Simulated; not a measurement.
# CO2: a point defect seen from the nuclei (Bi on a C site), part 3 of 4

Wanted: the field gradients around Bi on a C site in CO2, cell charge 0, before and after the neighbours move. The cell is a supercell built from an entry of the Crystallography Open Database (COD). Planned: a single point, then a relaxation, then r2SCAN, then a check of chi_scale with n_extra_bands.

DFT, PBE, plane-wave PAW, default files, scalar-relativistic, as far as a step names no other. Earlier steps stand in the parts before.

### 4 R2SCAN at the relaxed positions

input.yaml reads:

```yaml
crystal:
  lattice:
    - [7.0322, 0.0, 0.0]
    - [0.0, 7.0322, 0.0]
    - [0.0, 0.0, 8.2086]
  atoms:
    - { symbol: Bi, position: [0.0, 0.0, 0.0], spin: 1.0 }
    - { symbol: C, position: [0.0, 0.0, 0.5] }
    - { symbol: C, position: [0.0, 0.5, 0.0] }
    - { symbol: C, position: [0.0, 0.5, 0.5] }
    - { symbol: C, position: [0.5, 0.0, 0.0] }
    - { symbol: C, position: [0.5, 0.0, 0.5] }
    - { symbol: C, position: [0.5, 0.5, 0.0] }
    - { symbol: C, position: [0.5, 0.5, 0.5] }
    - { symbol: C, position: [0.2481358401, 0.2481358401, 0.2368966606] }
    - { symbol: C, position: [0.2481358401, 0.2481358401, 0.7631033394] }
    - { symbol: C, position: [0.2524308978, 0.7475691022, 0.2536849999] }
    - { symbol: C, position: [0.2524308978, 0.7475691022, 0.7463150001] }
    - { symbol: C, position: [0.7475691022, 0.2524308978, 0.2536849999] }
    - { symbol: C, position: [0.7475691022, 0.2524308978, 0.7463150001] }
    - { symbol: C, position: [0.7518641599, 0.7518641599, 0.2368966606] }
    - { symbol: C, position: [0.7518641599, 0.7518641599, 0.7631033394] }
    - { symbol: O, position: [0.1926601693, 0.1926601693, 0.0] }
    - { symbol: O, position: [0.1163954304, 0.1163954304, 0.5] }
    - { symbol: O, position: [0.1214470712, 0.6117910431, 0.0] }
    - { symbol: O, position: [0.1154900521, 0.617649424, 0.5] }
    - { symbol: O, position: [0.6117910431, 0.1214470712, 0.0] }
    - { symbol: O, position: [0.617649424, 0.1154900521, 0.5] }
    - { symbol: O, position: [0.6137709981, 0.6137709981, 0.0] }
    - { symbol: O, position: [0.6163857378, 0.6163857378, 0.5] }
    - { symbol: O, position: [0.135989385, 0.3688100168, 0.2578659137] }
    - { symbol: O, position: [0.135989385, 0.3688100168, 0.7421340863] }
    - { symbol: O, position: [0.1348401432, 0.8651598568, 0.2503724816] }
    - { symbol: O, position: [0.1348401432, 0.8651598568, 0.7496275184] }
    - { symbol: O, position: [0.6321124705, 0.3678875295, 0.2518946219] }
    - { symbol: O, position: [0.6321124705, 0.3678875295, 0.7481053781] }
    - { symbol: O, position: [0.6311899832, 0.864010615, 0.2578659137] }
    - { symbol: O, position: [0.6311899832, 0.864010615, 0.7421340863] }
    - { symbol: O, position: [0.3862290019, 0.3862290019, 0.0] }
    - { symbol: O, position: [0.3836142622, 0.3836142622, 0.5] }
    - { symbol: O, position: [0.3882089569, 0.8785529288, 0.0] }
    - { symbol: O, position: [0.382350576, 0.8845099479, 0.5] }
    - { symbol: O, position: [0.8785529288, 0.3882089569, 0.0] }
    - { symbol: O, position: [0.8845099479, 0.382350576, 0.5] }
    - { symbol: O, position: [0.8073398307, 0.8073398307, 0.0] }
    - { symbol: O, position: [0.8836045696, 0.8836045696, 0.5] }
    - { symbol: O, position: [0.3688100168, 0.135989385, 0.2578659137] }
    - { symbol: O, position: [0.3688100168, 0.135989385, 0.7421340863] }
    - { symbol: O, position: [0.3678875295, 0.6321124705, 0.2518946219] }
    - { symbol: O, position: [0.3678875295, 0.6321124705, 0.7481053781] }
    - { symbol: O, position: [0.8651598568, 0.1348401432, 0.2503724816] }
    - { symbol: O, position: [0.8651598568, 0.1348401432, 0.7496275184] }
    - { symbol: O, position: [0.864010615, 0.6311899832, 0.2578659137] }
    - { symbol: O, position: [0.864010615, 0.6311899832, 0.7421340863] }
magnetization:
  spin_polarized: true
kpoints:
  mp_grid: { grid: [3, 3, 3] }
scf:
  occupations: { method: fermi_dirac, width: 0.01 }
hamiltonian:
  xc: r2scan
  pseudopotentials: { kind: paw }
output:
  forces: true
  stress: true
  populations: true
  efg:
    quadrupole_moments_barn: { Bi: -0.516, O: -0.02558 }
    contact_densities: true
  write_density: true
  write_potential: true
  elf: true
  volumetric_format: npy
```

On the command line:

```sh
dft run input.yaml --threads 4 --pin off --max-ram 8192MiB --backend cpu --events-out ev --progress --plain --runs-dir out
```

Output:

```text
Warning: RAYON_NUM_THREADS=4 ignored (pool sized by the plan → 4); use --threads N
Bi: output.efg is read without spin–orbit coupling, which moves field gradients at and beside such atoms by some per cent and up to a factor of two; PAW files take it under magnetization.noncollinear and magnetization.spin_orbit
Engine: dft, x86_64-unknown-linux-gnu
Pseudopotentials: kind: paw
Pseudopotential: Bi, paw, valence charge 15, recommended cutoff 500 eV (meta_gga), Bi.paw
Pseudopotential: C, paw, valence charge 4, recommended cutoff 500 eV (meta_gga), C.paw
Pseudopotential: O, paw, valence charge 6, recommended cutoff 500 eV (meta_gga), O.paw
Functional definition: r2SCAN
  parameter k0 = 0.174
  parameter k1 = 0.065
  parameter a1 = 4.9479
  exchange = r2scan_x(k0 = k0, k1 = k1, a1 = a1)
  correlation = r2scan_c
Crystal: 48 atoms, lattice volume = 405.930 Å³
Basis set: ecut = 500 eV, 10361 PW (Γ), exchange–correlation on 216×216×240 points (64 copies of the dense FFT grid, shifted against one another)
Bands: 182, of which v1, the nominal top of the filled ones, is band 134 counted from 1 (133 counted from 0)
Symmetry: 8 space group operations
Space group: Cmmm (ITA 65), of the structure as read, at distance tolerance 7.4e-5 Å
Magnetic group: BNS 65.481 (UNI 579), of the structure as read, at distance tolerance 7.4e-5 Å
k-points: 8 of 27
Non-local potential: Bi, projectors of the file, l = 0: 2, l = 1: 2, l = 2: 2, l = 3: 2
Non-local potential: C, projectors of the file, l = 0: 2, l = 1: 2, l = 2: 1
Non-local potential: O, projectors of the file, l = 0: 2, l = 1: 2, l = 2: 1
PAW form: soft (Blöchl's): semilocal exchange-correlation on the pseudo side does not see the compensation charge
PAW frozen core: Bi, regenerated for the run's functional (the file was generated under x = pbe(κ = 0.804, μ = 0.2195149727645171), c = pbe(β = 0.06672455060314922))
PAW frozen core: C, regenerated for the run's functional (the file was generated under x = pbe(κ = 0.804, μ = 0.2195149727645171), c = pbe(β = 0.06672455060314922))
PAW frozen core: O, regenerated for the run's functional (the file was generated under x = pbe(κ = 0.804, μ = 0.2195149727645171), c = pbe(β = 0.06672455060314922))
PAW one-centre angular grid: Bi, 590 points (default); XC on 160 Gauss nodes
PAW one-centre angular grid: C, 302 points (default); XC on 239 of its mesh's 2573 points in the sphere
PAW one-centre angular grid: O, 302 points (default); XC on 160 Gauss nodes
Starting moments: Σ|m| = 1 μB on 1 of 48 sites
Initial wavefunctions: pseudopotential atomic-orbital guess
Functional: x = r2scan, c = r2scan; τ floored in thin density (d = 2e-4 eV/Å³)
SCF iter   1: F=—  HF=-34353.615720 eV  |F-HF|=—  |Δ(HF+E_count)|=         —  Δρ=6.99e-2 (↑6.99e-2 ↓6.79e-2)  dr2=5.50e1  dr2_τ=3.24e0  dr2_m=5.80e-1  M=0.814 μB ∫|m|=0.818 μB  β_m=0.30  ethr=3.10e-3  ⟨swp⟩=6.0  Hψ=12211  notcnv=0
preconditioner: auto → Resta (q_TF=auto, 2.544 Å⁻¹)  ε∞=3.6  [insulator: Δε(μ)=0.050 eV  Ē_g=18.825 eV  σ=0.010 eV  W_gap=0.64  n_scr=118 (ndim 8)  ℏωp=30.1 eV  f_vac=0.000  D(μ)=8.75/eV (n_scr^D=48)  ε∞_Penn≈3.6]
spin=Collinear: Resta preconditioning applied to the charge; magnetization (m = ρ↑ − ρ↓) channel mixes plain (no charge-response kernel on spin).
SCF iter   2: F=—  HF=-34343.852832 eV  |F-HF|=—  |Δ(HF+E_count)|=    9.76e0  Δρ=4.17e-2 (↑4.17e-2 ↓4.12e-2)  dr2=1.78e1  dr2_τ=3.05e-1  dr2_m=4.45e-1  M=1.000 μB ∫|m|=1.010 μB  β_m=0.30  ethr=3.10e-3  ⟨swp⟩=2.2  Hψ=5316  notcnv=0  defer=668  κ⁻¹=1.0e0(r=1)
SCF iter   3: F=—  HF=-34341.313325 eV  |F-HF|=—  |Δ(HF+E_count)|=    2.54e0  Δρ=2.18e-2 (↑1.92e-2 ↓2.18e-2)  dr2=2.92e0  dr2_τ=1.13e-1  dr2_m=2.52e-1  M=1.000 μB ∫|m|=1.041 μB  β_m=0.30  ethr=3.10e-3  ⟨swp⟩=2.6  Hψ=5110  notcnv=0  defer=687  κ⁻¹=1.7e-2(r=2)
[... 5 lines left out ...]
spin-set hold released at iteration 7 (site moments contracting): the magnetisation degrees of freedom join the quasi-Newton model from the next iteration; the mixer history was flushed
[... 6 lines left out ...]
[... 90 lines left out ...]
  atom  30  O  V_zz =    +6.758918   η = 0.2041   by run symmetry: allowed   C_q = -4.1805 MHz
            electrostatic potential = -619.872199 V   contact ρ = 2154.957556 e/Å³   contact ρ_s (e/Å³): all electrons +0.003851, valence +0.005938
  atom  31  O  V_zz =    +8.993607   η = 0.4589   by run symmetry: allowed   C_q = -5.5627 MHz
            electrostatic potential = -621.075026 V   contact ρ = 2153.919850 e/Å³   contact ρ_s (e/Å³): all electrons -0.007819, valence -0.008844
  atom  32  O  V_zz =    +8.993607   η = 0.4589   by run symmetry: allowed   C_q = -5.5627 MHz
            electrostatic potential = -621.075026 V   contact ρ = 2153.919850 e/Å³   contact ρ_s (e/Å³): all electrons -0.007819, valence -0.008844
  atom  33  O  V_zz =    +5.939717   η = 0.2587   by run symmetry: allowed   C_q = -3.6738 MHz
            electrostatic potential = -621.057657 V   contact ρ = 2155.732760 e/Å³   contact ρ_s (e/Å³): all electrons +1.217360, valence +1.201696
  atom  34  O  V_zz =    +7.790540   η = 0.0480   by run symmetry: allowed   C_q = -4.8186 MHz
            electrostatic potential = -620.833827 V   contact ρ = 2154.580774 e/Å³   contact ρ_s (e/Å³): all electrons +0.000584, valence +0.000748
  atom  35  O  V_zz =    +8.584015   η = 0.1439   by run symmetry: allowed   C_q = -5.3094 MHz
            electrostatic potential = -620.016380 V   contact ρ = 2153.856033 e/Å³   contact ρ_s (e/Å³): all electrons +0.000376, valence -0.002038
  atom  36  O  V_zz =    +8.320836   η = 0.1658   by run symmetry: allowed   C_q = -5.1466 MHz
            electrostatic potential = -620.516216 V   contact ρ = 2154.033792 e/Å³   contact ρ_s (e/Å³): all electrons +0.011482, valence +0.011056
  atom  37  O  V_zz =    +8.584015   η = 0.1439   by run symmetry: allowed   C_q = -5.3094 MHz
            electrostatic potential = -620.016380 V   contact ρ = 2153.856033 e/Å³   contact ρ_s (e/Å³): all electrons +0.000376, valence -0.002038
  atom  38  O  V_zz =    +8.320836   η = 0.1658   by run symmetry: allowed   C_q = -5.1466 MHz
            electrostatic potential = -620.516216 V   contact ρ = 2154.033792 e/Å³   contact ρ_s (e/Å³): all electrons +0.011482, valence +0.011056
  atom  39  O  V_zz =   -10.214613   η = 0.7269   by run symmetry: allowed   C_q = +6.3180 MHz
            electrostatic potential = -623.344684 V   contact ρ = 2157.671888 e/Å³   contact ρ_s (e/Å³): all electrons +0.570282, valence +1.405649
  atom  40  O  V_zz =    +7.725687   η = 0.1215   by run symmetry: allowed   C_q = -4.7785 MHz
            electrostatic potential = -620.613934 V   contact ρ = 2154.673012 e/Å³   contact ρ_s (e/Å³): all electrons +0.000907, valence +0.000708
  atom  41  O  V_zz =    +8.993607   η = 0.4589   by run symmetry: allowed   C_q = -5.5627 MHz
            electrostatic potential = -621.075026 V   contact ρ = 2153.919850 e/Å³   contact ρ_s (e/Å³): all electrons -0.007819, valence -0.008844
  atom  42  O  V_zz =    +8.993607   η = 0.4589   by run symmetry: allowed   C_q = -5.5627 MHz
            electrostatic potential = -621.075026 V   contact ρ = 2153.919850 e/Å³   contact ρ_s (e/Å³): all electrons -0.007819, valence -0.008844
  atom  43  O  V_zz =    +6.758918   η = 0.2041   by run symmetry: allowed   C_q = -4.1805 MHz
            electrostatic potential = -619.872199 V   contact ρ = 2154.957556 e/Å³   contact ρ_s (e/Å³): all electrons +0.003851, valence +0.005938
  atom  44  O  V_zz =    +6.758918   η = 0.2041   by run symmetry: allowed   C_q = -4.1805 MHz
            electrostatic potential = -619.872199 V   contact ρ = 2154.957556 e/Å³   contact ρ_s (e/Å³): all electrons +0.003851, valence +0.005938
  atom  45  O  V_zz =    +9.743653   η = 0.3054   by run symmetry: allowed   C_q = -6.0267 MHz
            electrostatic potential = -619.494296 V   contact ρ = 2153.519272 e/Å³   contact ρ_s (e/Å³): all electrons +0.143919, valence +0.138073
  atom  46  O  V_zz =    +9.743653   η = 0.3054   by run symmetry: allowed   C_q = -6.0267 MHz
            electrostatic potential = -619.494296 V   contact ρ = 2153.519272 e/Å³   contact ρ_s (e/Å³): all electrons +0.143919, valence +0.138073
  atom  47  O  V_zz =    +8.993607   η = 0.4589   by run symmetry: allowed   C_q = -5.5627 MHz
            electrostatic potential = -621.075026 V   contact ρ = 2153.919850 e/Å³   contact ρ_s (e/Å³): all electrons -0.007819, valence -0.008844
  atom  48  O  V_zz =    +8.993607   η = 0.4589   by run symmetry: allowed   C_q = -5.5627 MHz
            electrostatic potential = -621.075026 V   contact ρ = 2153.919850 e/Å³   contact ρ_s (e/Å³): all electrons -0.007819, valence -0.008844
--- Band table (eV; the first three rows and the last of 16) ---
[... 4 lines left out ...]
--- Löwdin populations: 48 sites ---
  site symbol       q [e]    m [muB]
[... 48 lines left out ...]
  spilling = 0.011208 (of n_electrons = 267.000000)
```

Run time: 2.2 min. Hardware: 4 threads of AMD EPYC 7R43 (Zen 3), shared host; peak memory 3.6 GiB.

At the end: gap on the mesh 1.38 eV, largest force 1.002 eV/Å, pressure 28.0 GPa, net moment 1.00 μB.

Beside the values of step 3 (V_zz in 10²¹ V/m²; 10 of 17 rows, with the four largest changes of size):

```csv
site,atoms,"V_zz, PBE relaxed","V_zz, r2SCAN","η, PBE relaxed","η, r2SCAN","m, PBE relaxed (μB)","m, r2SCAN (μB)"
Bi,1,-156.0,-163.5,0.05,0.03,0.07,0.07
O17,"17, 39",-9.79,-10.21,0.73,0.73,0.36,0.38
O27,"27, 28, 45, …",9.10,9.74,0.32,0.31,0.00,0.00
O19,"19, 21, 35, …",7.91,8.58,0.14,0.14,0.00,0.00
C9,"9, 10, 15, …",-3.09,-3.70,0.26,0.23,0.00,0.00
C11,"11, 12, 13, …",-2.87,-3.50,0.22,0.19,0.00,0.00
O25,"25, 26, 31, …",8.29,8.99,0.47,0.46,0.00,0.00
C3,"3, 5",-3.12,-3.76,0.10,0.08,0.00,0.00
O23,"23, 33",5.50,5.94,0.28,0.26,0.02,0.02
O20,"20, 22, 36, …",7.64,8.32,0.18,0.17,0.00,0.00
```

The sizes of the gradients above 0.15 moved by 9 % in the median, 22 % at the site that moves most (small gradients counted from 0.15; C11, -2.87 to -3.50). The cutoff follows the datasets, from 420 to 500 eV.

Density in a lattice plane of the grid's cell (edges 7.03 and 7.03 Å, at 0.000 of the third edge), which holds Bi and C and O.

Values in e/Å³, 12 rows by 12 columns:
```
4.05 1.45 0.18 0.27 3.50 5.56 1.74 0.35 0.15 0.58 0.99 1.62
0.37 0.18 0.07 0.22 3.02 4.97 0.60 0.09 0.27 4.07 5.90 0.99
0.13 0.27 0.22 0.09 0.25 0.35 0.15 0.27 0.31 2.06 4.07 0.58
0.43 3.50 3.02 0.25 0.04 0.08 0.53 4.14 2.71 0.31 0.27 0.15
1.55 5.56 4.97 0.35 0.08 0.36 1.76 6.02 4.14 0.27 0.09 0.35
1.69 1.74 0.60 0.15 0.53 1.76 1.78 1.76 0.53 0.15 0.60 1.74
1.55 0.35 0.09 0.27 4.14 6.02 1.76 0.36 0.08 0.35 4.97 5.56
0.43 0.15 0.27 0.31 2.71 4.14 0.53 0.08 0.04 0.25 3.02 3.50
0.13 0.58 4.07 2.06 0.31 0.27 0.15 0.35 0.25 0.09 0.22 0.27
0.37 0.99 5.90 4.07 0.27 0.09 0.60 4.97 3.02 0.22 0.07 0.18
4.05 1.62 0.99 0.58 0.15 0.35 1.74 5.56 3.50 0.27 0.18 1.45
8.22 4.05 0.37 0.13 0.43 1.55 1.69 1.55 0.43 0.13 0.37 4.05
```
Columns run along the first of these edges and rows up along the second, over one cell in 12 and 12 even steps from the bottom left corner. Atoms in the plane (fractional): Bi at (0.00, 0.00), C at (0.00, 0.50), C at (0.50, 0.00), C at (0.50, 0.50), O at (0.19, 0.19), O at (0.12, 0.61), O at (0.61, 0.12), O at (0.61, 0.61), O at (0.39, 0.39), O at (0.39, 0.88), O at (0.88, 0.39), O at (0.81, 0.81).

ELF in the same plane.

Ten even steps from '0' (0.00) to '9' (0.87):
```
124520279888546301343331
445411599448863116997534
333100699768840049976853
110000279998400038945884
015651016872014304999982
279997200000389972379830
688799710014787897112102
885389710146884499400136
588798301565588898202564
049873027894049872037894
546520289888556510389788
863100499448864101798358
620121179878741001799788
203897327998300000279997
028999940341027861015651
148854983000489997200001
335867994004886799600133
443579961136884499511454
113334310364588897202542
513431015783038751013431
```
Columns run along the first of these edges and rows up along the second, over one cell in 24 and 20 even steps from the bottom left corner. Atoms in the plane (fractional): Bi at (0.00, 0.00), C at (0.00, 0.50), C at (0.50, 0.00), C at (0.50, 0.50), O at (0.19, 0.19), O at (0.12, 0.61), O at (0.61, 0.12), O at (0.61, 0.61), O at (0.39, 0.39), O at (0.39, 0.88), O at (0.88, 0.39), O at (0.81, 0.81).

Both are smooth fields of the valence electrons: close to the nuclei they are not physical.

Spin density (up less down) in a lattice plane of the grid's cell (edges 7.03 and 7.03 Å, at 0.000 of the third edge), which holds Bi and C and O.

Values in e/Å³, 12 rows by 12 columns:
```
0.05 0.02 0.01 0.00 0.00 0.00 0.00 0.00 0.00 0.00 0.06 0.00
0.00 0.01 0.01 0.00 0.00 0.00 0.00 0.00 0.01 0.10 1.49 0.06
0.00 0.00 0.00 0.00 0.00 0.00 0.00 0.00 0.01 0.42 0.10 0.00
0.00 0.00 0.00 0.00 0.00 0.00 0.00 0.03 0.02 0.01 0.01 0.00
0.00 0.00 0.00 0.00 0.00 0.00 0.01 0.01 0.03 0.00 0.00 0.00
0.00 0.00 0.00 0.00 0.00 0.01 0.01 0.01 0.00 0.00 0.00 0.00
0.00 0.00 0.00 0.00 0.03 0.01 0.01 0.00 0.00 0.00 0.00 0.00
0.00 0.00 0.01 0.01 0.02 0.03 0.00 0.00 0.00 0.00 0.00 0.00
0.00 0.00 0.10 0.42 0.01 0.00 0.00 0.00 0.00 0.00 0.00 0.00
0.00 0.06 1.49 0.10 0.01 0.00 0.00 0.00 0.00 0.00 0.01 0.01
0.05 0.00 0.06 0.00 0.00 0.00 0.00 0.00 0.00 0.00 0.01 0.02
0.02 0.05 0.00 0.00 0.00 0.00 0.00 0.00 0.00 0.00 0.00 0.05
```
Columns run along the first of these edges and rows up along the second, over one cell in 12 and 12 even steps from the bottom left corner. Atoms in the plane (fractional): Bi at (0.00, 0.00), C at (0.00, 0.50), C at (0.50, 0.00), C at (0.50, 0.50), O at (0.19, 0.19), O at (0.12, 0.61), O at (0.61, 0.12), O at (0.61, 0.61), O at (0.39, 0.39), O at (0.39, 0.88), O at (0.88, 0.39), O at (0.81, 0.81).

The highest ELF values outside the cores: 0.89 beside O, off the lines to its neighbours, 0.6 Å from O; 0.87 in the shell around O, 0.6 Å from O; 0.83 between the atoms, 0.6 Å from C.

(Part 3 of 4 ends here.)
